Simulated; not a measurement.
# The series with 49 electrons, In to Es⁵⁰⁺

The task here is to estimate one member of a computed series from the others.

Method: Dirac Kohn-Sham, PBE, spin-unpolarised, spherical densities, finite nucleus; open shells fill j = l - 1/2 first. Code: a radial shooting solver on a logarithmic mesh, Libxc functionals.

### The atom as given

- electrons: 49
- ions: In, Xe⁵⁺, Pr¹⁰⁺, Gd¹⁵⁺, Tm²⁰⁺, W²⁵⁺, Au³⁰⁺, Po³⁵⁺, Ac⁴⁰⁺, Pu⁴⁵⁺, Es⁵⁰⁺
- configuration: NIST ground configuration of each

Set-up of the first run:

Input:

```text
Z 49
configuration [Kr] 4d10 5s2 5p1
relativity Dirac
functional pbe,pbe
spin unpolarised
j_filling energy
nucleus finite rms 4.6156 fm
c 137.035999084
```

Steps of the session up to this table: In, [Kr] 4d10 5s2 5p1; Xe⁵⁺, [Kr] 4d10 5s2 5p1; Pr¹⁰⁺, [Kr] 4d10 5s2 5p1; Gd¹⁵⁺, [Kr] 4d10 4f3; Tm²⁰⁺, [Kr] 4d10 4f3; W²⁵⁺, [Kr] 4d10 4f3; Au³⁰⁺, [Kr] 4d10 4f3; Po³⁵⁺, [Kr] 4d10 4f3; Ac⁴⁰⁺, [Kr] 4d10 4f3; Pu⁴⁵⁺, [Kr] 4d10 4f3; Es⁵⁰⁺, [Kr] 4d10 4f3.

One table of the session follows, with a row left open; its other results are not shown here.

```
  ion  E (hartree)  ε(4s1/2) (eV)  ε(4p1/2) (eV)  ε(4p3/2) (eV)  ε(4d3/2) (eV)
   In  -5883.07948        -119.40        -82.512        -75.864        -18.968
 Xe⁵⁺            ?              ?              ?              ?              ?
Pr¹⁰⁺   -9216.4346        -453.89        -394.64        -373.26        -275.27
Gd¹⁵⁺  -11208.4860        -670.10        -599.03        -565.51        -447.43
Tm²⁰⁺  -13430.0603        -963.07        -878.91        -826.94        -687.22
 W²⁵⁺  -15889.2813        -1310.3        -1212.3        -1134.6        -972.91
Au³⁰⁺  -18598.4629        -1713.6        -1601.0        -1488.3        -1304.2
Po³⁵⁺  -21572.3721        -2175.6        -2047.6        -1888.0        -1681.3
Ac⁴⁰⁺  -24829.3202        -2700.0        -2555.8        -2334.2        -2104.4
Pu⁴⁵⁺  -28391.1602        -3291.3        -3130.1        -2827.4        -2574.1
Es⁵⁰⁺  -32288.2412        -3955.6        -3776.6        -3368.2        -3090.9
```

**Question.** Estimate the row for Xe⁵⁺.

The run gave: E (hartree): -7444.10345; ε(4s1/2) (eV): -257.98; ε(4p1/2) (eV): -210.37; ε(4p3/2) (eV): -198.01; ε(4d3/2) (eV): -120.79. In the column «E (hartree)» it lies between Pr¹⁰⁺ (-9216.4346) and In (-5883.07948).

What this shows: From In to Es⁵⁰⁺ the 4d5/2 level deepens by a factor 166 and shrinks by a factor 4.04. The order of these tabulated levels, which need not hold every outer shell, does not change along the series.

Timing: 11 timed runs behind this needed 0.12 to 0.14 s of wall time each (median 0.12 s), on one thread (processor not recorded).
